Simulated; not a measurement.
**C₂H₃AlS₂: a short trajectory**

What does C₂H₃AlS₂ do in its first 25 fs with a Langevin thermostat, with the temperature set to 500 K?

The runs use an electronic-structure code, Gaussian basis; BLYP/def2-SVP with D3(BJ) with three-body dispersion.

## Step 1: The relaxed structure

An earlier PBE0-D4 in a triple-zeta def2 set relaxation fixed the geometry.

8 atoms, charge 0, spin multiplicity 1.

Atoms are counted from 1 here; the program's logs count them from 0.

Bond lengths: C1–C2 1.332 Å, C1–H6 1.085 Å, C1–H7 1.087 Å, C2–Al3 1.937 Å, C2–S5 1.775 Å, Al3–S4 2.182 Å, Al3–H8 1.576 Å, S4–S5 2.114 Å. Angles: C2–C1–H6 120.1°, C2–C1–H7 123.5°, H6–C1–H7 116.4°, C1–C2–Al3 140.0°, C1–C2–S5 123.8°, Al3–C2–S5 96.2°, C2–Al3–S4 88.5°, C2–Al3–H8 139.2°, S4–Al3–H8 132.3°, Al3–S4–S5 80.1°, C2–S5–S4 95.2°.

As a file:

```
C    -1.51701    0.37290    0.23448
C    -0.20111    0.27622    0.04961
Al    1.15776   -1.06797   -0.26554
S     2.64597    0.52735   -0.30424
S     0.90034    1.66756    0.04195
H    -2.13387   -0.51927    0.22751
H    -2.03206    1.31643    0.39729
H     1.27208   -2.63013   -0.43685
```

## Step 2: The run

in.yaml

```yaml
crystal:
  periodic: [false, false, false]
  atoms:
    - {symbol: C, position_ang: [-1.517007, 0.372902, 0.234480]}
    - {symbol: C, position_ang: [-0.201114, 0.276220, 0.049611]}
    - {symbol: Al, position_ang: [1.157761, -1.067971, -0.265541]}
    - {symbol: S, position_ang: [2.645973, 0.527354, -0.304240]}
    - {symbol: S, position_ang: [0.900339, 1.667562, 0.041946]}
    - {symbol: H, position_ang: [-2.133868, -0.519266, 0.227505]}
    - {symbol: H, position_ang: [-2.032059, 1.316432, 0.397293]}
    - {symbol: H, position_ang: [1.272076, -2.630132, -0.436854]}
basis:
  gaussian: {orbitals: def2-SVP}
hamiltonian: {xc: {name: BLYP}, dispersion: d3bjatm}
md: {timestep: 0.5 fs, n_steps: 50, ensemble: nvt_langevin, temperature: 500, initial_velocities: maxwell_boltzmann, friction: 0.01, seed: 77}
```

Command:

```bash
dft run in.yaml --threads 2 --pin off --events-out ev --progress --plain --max-ram 4352MiB
```

What it wrote, shortened:

```text
Functional definition: BLYP
  name "BLYP"
  cite "Becke, Phys. Rev. A 38, 3098 (1988) doi:10.1103/PhysRevA.38.3098"
  cite "Lee, Yang & Parr, Phys. Rev. B 37, 785 (1988) doi:10.1103/PhysRevB.37.785"
[...]
1093 factors; their error is unknown
[...]
mean field -30378.83198998 eV, -1116.4014841199 hartree, gradient 2.6e-5 eV, S^2 0.000000; 0 other end points of the search recorded, 0 dependent functions left out
[...]
reference -30378.83230757 eV, -1116.4014957910 hartree; 30, 30 occupied and 67, 67 virtual orbitals, 1093 factors
md step     0: t =     0.00 fs  T =   437.5 K  F+E_penalty+E_count = -30379.40479118 eV  E_kin = 0.452410 eV  (31 SCF iters)
[...]
md step    12: t =     6.00 fs  T =   357.9 K  F+E_penalty+E_count = -30379.33876306 eV  E_kin = 0.370087 eV  (32 SCF iters)
[...]
md step    24: t =    12.00 fs  T =   273.7 K  F+E_penalty+E_count = -30379.23527380 eV  E_kin = 0.283057 eV  (33 SCF iters)
[...]
md step    36: t =    18.00 fs  T =   360.2 K  F+E_penalty+E_count = -30379.21977458 eV  E_kin = 0.372442 eV  (34 SCF iters)
[...]
md step    48: t =    24.00 fs  T =   279.8 K  F+E_penalty+E_count = -30379.15903444 eV  E_kin = 0.289308 eV  (33 SCF iters)
[...]
md step    49: t =    24.50 fs  T =   278.8 K  F+E_penalty+E_count = -30379.16889637 eV  E_kin = 0.288255 eV  (33 SCF iters)
[...]
md step    50: t =    25.00 fs  T =   345.6 K  F+E_penalty+E_count = -30379.17904320 eV  E_kin = 0.357377 eV  (33 SCF iters)
Total energy: -30379.17937031 eV, -1116.4142501115 hartree
Atom 0 at    -1.664881     0.473700     0.209160 Å, force    -1.104971    -0.541587     0.650365 eV/Å
Atom 1 at    -0.351291     0.248651     0.129539 Å, force     2.632088    -0.350501    -0.792565 eV/Å
Atom 2 at     1.200429    -1.068859    -0.332782 Å, force    -0.774879     0.816176     0.166245 eV/Å
Atom 3 at     2.714088     0.538425    -0.298716 Å, force    -0.535260     0.124816     0.142548 eV/Å
Atom 4 at     0.863004     1.713488     0.095768 Å, force    -0.412432    -0.304079     0.146546 eV/Å
Atom 5 at    -2.403605    -0.391086     0.274670 Å, force     0.654774     0.902064    -0.175264 eV/Å
Atom 6 at    -2.032777     1.507589     0.391594 Å, force    -0.209163    -0.315173    -0.190160 eV/Å
Atom 7 at     1.622343    -2.487408    -0.860130 Å, force    -0.250156    -0.331715     0.052286 eV/Å
Dipole moment:    -0.304640    -0.374745     0.030831 e Å
```

Wall time 64 s (2 threads of AMD EPYC 7R13, shared host).

## Step 3: The trajectory

Every 4 steps, with energies from the start:

```
time (fs)  T (K)  potential (meV)  Al3–H8 (Å)
      0.0    438              0.0       1.576
      2.0    341             65.6       1.496
      4.0    287            150.3       1.468
      6.0    358             66.0       1.508
      8.0    349             59.7       1.597
     10.0    285            130.2       1.675
     12.0    274            169.5       1.713
     14.0    276            225.5       1.704
     16.0    364            196.8       1.647
     18.0    360            185.0       1.570
     20.0    256            275.4       1.513
     22.0    257            278.2       1.500
     24.0    280            245.8       1.538
```

Positions (Å) and forces (eV/Å) at 25.0 fs:

```xyz
8

C    -1.665    0.474    0.209   -1.105   -0.542    0.650
C    -0.351    0.249    0.130    2.632   -0.351   -0.793
Al    1.200   -1.069   -0.333   -0.775    0.816    0.166
S     2.714    0.538   -0.299   -0.535    0.125    0.143
S     0.863    1.713    0.096   -0.412   -0.304    0.147
H    -2.404   -0.391    0.275    0.655    0.902   -0.175
H    -2.033    1.508    0.392   -0.209   -0.315   -0.190
H     1.622   -2.487   -0.860   -0.250   -0.332    0.052
```

## Step 4: What came out

```
                         quantity                          value
                           length             50 steps of 0.5 fs
temperature, first and last frame                     438, 346 K
         temperature, second half  mean 296 K, from 239 to 383 K
           swing of the potential                        289 meV
                  range of Al3–H8               1.468 to 1.716 Å
```

What this shows: The temperature starts at 438 K and ranges from 239 to 438 K; in so small a system it swings widely. The first value differs from the one set because the log counts other degrees of freedom than the draw of velocities did. Al3–H8 swings most, by 0.25 Å; no bond breaks. A run of 25 fs gives no averages.
